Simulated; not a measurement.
# V3As: a relaxation, part 2 of 2

Aim: relax the cell and atoms of V3As.

DFT PBE, scalar-relativistic, plane waves, PAW. Earlier steps stand in the parts before.

### 4 Changing settings: occupations.method tetrahedron, dr2_threshold 1.0e-06, accuracy medium, ecutwfc left out, width left out

input.yaml reads:

```yaml
crystal:
  lattice:
    - [4.7299473264, 0.0, 0.0]
    - [0.0, 4.7299473264, 0.0]
    - [0.0, 0.0, 4.7299473264]
  atoms:
    - { symbol: V, position: [0.5, 0.25, 0.0] }
    - { symbol: V, position: [0.5, 0.75, 0.0] }
    - { symbol: V, position: [0.25, 0.0, 0.5] }
    - { symbol: V, position: [0.75, 0.0, 0.5] }
    - { symbol: V, position: [0.0, 0.5, 0.25] }
    - { symbol: V, position: [0.0, 0.5, 0.75] }
    - { symbol: As, position: [0.5, 0.5, 0.5] }
    - { symbol: As, position: [0.0, 0.0, 0.0] }
kpoints:
  mp_grid: { grid: [8, 8, 8] }
hamiltonian:
  xc: pbe
scf:
  occupations: { method: tetrahedron }
  convergence: { dr2_threshold: 1.0e-06 }
output:
  forces: true
  eigenvalues: true
  stress: true
accuracy: medium
```

Started as:

```bash
$ dft run input.yaml --threads 2 --pin off --max-ram 5120MiB --backend cpu --events-out ev --progress --plain --runs-dir out
```

Standard output (excerpt; [...] marks lines left out):

```text
Warning: output.forces, output.stress, relax.cell or npt_langevin: where a Kohn–Sham band that disperses or a degenerate level is filled in part under the method tetrahedron, the forces or the stress that this run publishes need not agree with its energy (scf.occupations.method in the [...]
Warning: scf.convergence.dr2_threshold = 1e-6 eV is looser than this run's default, which is 1e-7 eV or tighter. The error in the forces grows as the threshold's square root, so leave the key out unless less accurate forces are enough
Warning: output.stress: scf.convergence.dr2_threshold = 1e-6 eV is looser than the 8e-10 eV advised for a printed stress (1e-10 eV for each atom of the cell: 8). What an SCF threshold leaves in a stress goes as its square root, and in the free energy as the threshold itself, and one [...]
Warning: RAYON_NUM_THREADS=2 ignored (pool sized by the plan → 2); use --threads N
[...]
Pseudopotentials: kind: paw
Pseudopotential: V, paw, valence charge 13, recommended cutoff 420 eV (normal), V.paw
Pseudopotential: As, paw, valence charge 15, recommended cutoff 420 eV (normal), As.paw
Functional definition: PBE
[...]
Crystal: 8 atoms, lattice volume = 105.820 Å³
[...]
SCF iter   6: F=-27190.350260 eV  HF=-27190.350260 eV  |F-HF|=9.92e-8  |Δ(HF+E_count)|=   8.39e-7  Δρ=1.97e-5  dr2=2.84e-7  ethr=9.26e-10  ⟨swp⟩=6.1  Hψ=7924  notcnv=0
[...]
SCF converged after 6 iterations
Stability not checked: this state was not tested for a lower state beside it, because cold or Methfessel-Paxton smearing, or corrected tetrahedra, fill the levels in a way that the test cannot read (fill_not_monotonic; see scf.lower_state_search)
Free energy (F): -27190.350260 eV
[...]
E sigma→0 (E₀):  -27190.350260 eV
Entropy (-TS):   -0.000536 eV (-0.067 meV/atom)
Fermi energy:    17.718789 eV
[...]
--- Forces (eV/Å), atoms counted from 1 ---
  atom   1  V     -0.00000000    -0.00000000     0.00000000
  atom   2  V      0.00000000    -0.00000000     0.00000000
  atom   3  V      0.00000000    -0.00000000     0.00000000
  atom   4  V     -0.00000000     0.00000000    -0.00000000
  atom   5  V      0.00000000     0.00000000     0.00000000
  atom   6  V      0.00000000     0.00000000     0.00000000
  atom   7  As     0.00000000     0.00000000     0.00000000
  atom   8  As     0.00000000    -0.00000000    -0.00000000
[...]
--- Stress (GPa, compression-positive) ---
       -0.046155       0.000000       0.000000
        0.000000      -0.046155       0.000000
        0.000000       0.000000      -0.046155
  P = ⅓ Tr σ = -0.0462 GPa (-0.462 kbar)
--- Band table (eV; the first three rows and the last of 35) ---
[...]
```

It took 6 s on 2 threads of Arm Neoverse V1, shared host; peak memory 0.52 GiB.

```
    run     ending       energy change  pressure (GPa)  gap (eV)  force (eV/Å)  cycles  time
 step 3  converged                   0             0.0      0.00          0.00       -  30 s
variant  converged  0.0 meV/atom (σ→0)             0.0      0.00          0.00       6   6 s
```

Changing the smearing, convergence setting and accuracy level leaves the energy as it was (0.0 meV/atom).

### 5 Outcome

What follows sums up all 2 parts. Changes of volume or cell count from the first structure of part 1.

```
                                                                                                                                  quantity                                                                      value
                                                                                                                              relaxed cell  a = 4.730 Å, b = 4.730 Å, c = 4.730 Å, α = 90.00°, β = 90.00°, γ = 90.00°
                                                                                                                      space group (0.01 Å)                                                            Pm-3n (No. 223)
                                                                                                                                    volume                                                              13.23 Å³/atom
                                                                   formation energy (elements from runs with the same settings, not shown)                                                              -0.45 eV/atom
                                                                                                                           gap on the mesh                                                               none (metal)
step 4, run with occupations.method tetrahedron, dr2_threshold 1.0e-06, accuracy medium, ecutwfc left out, width left out (against step 3)                                                               0.0 meV/atom
```

The relaxed volume is 1.2 % larger than at the start.
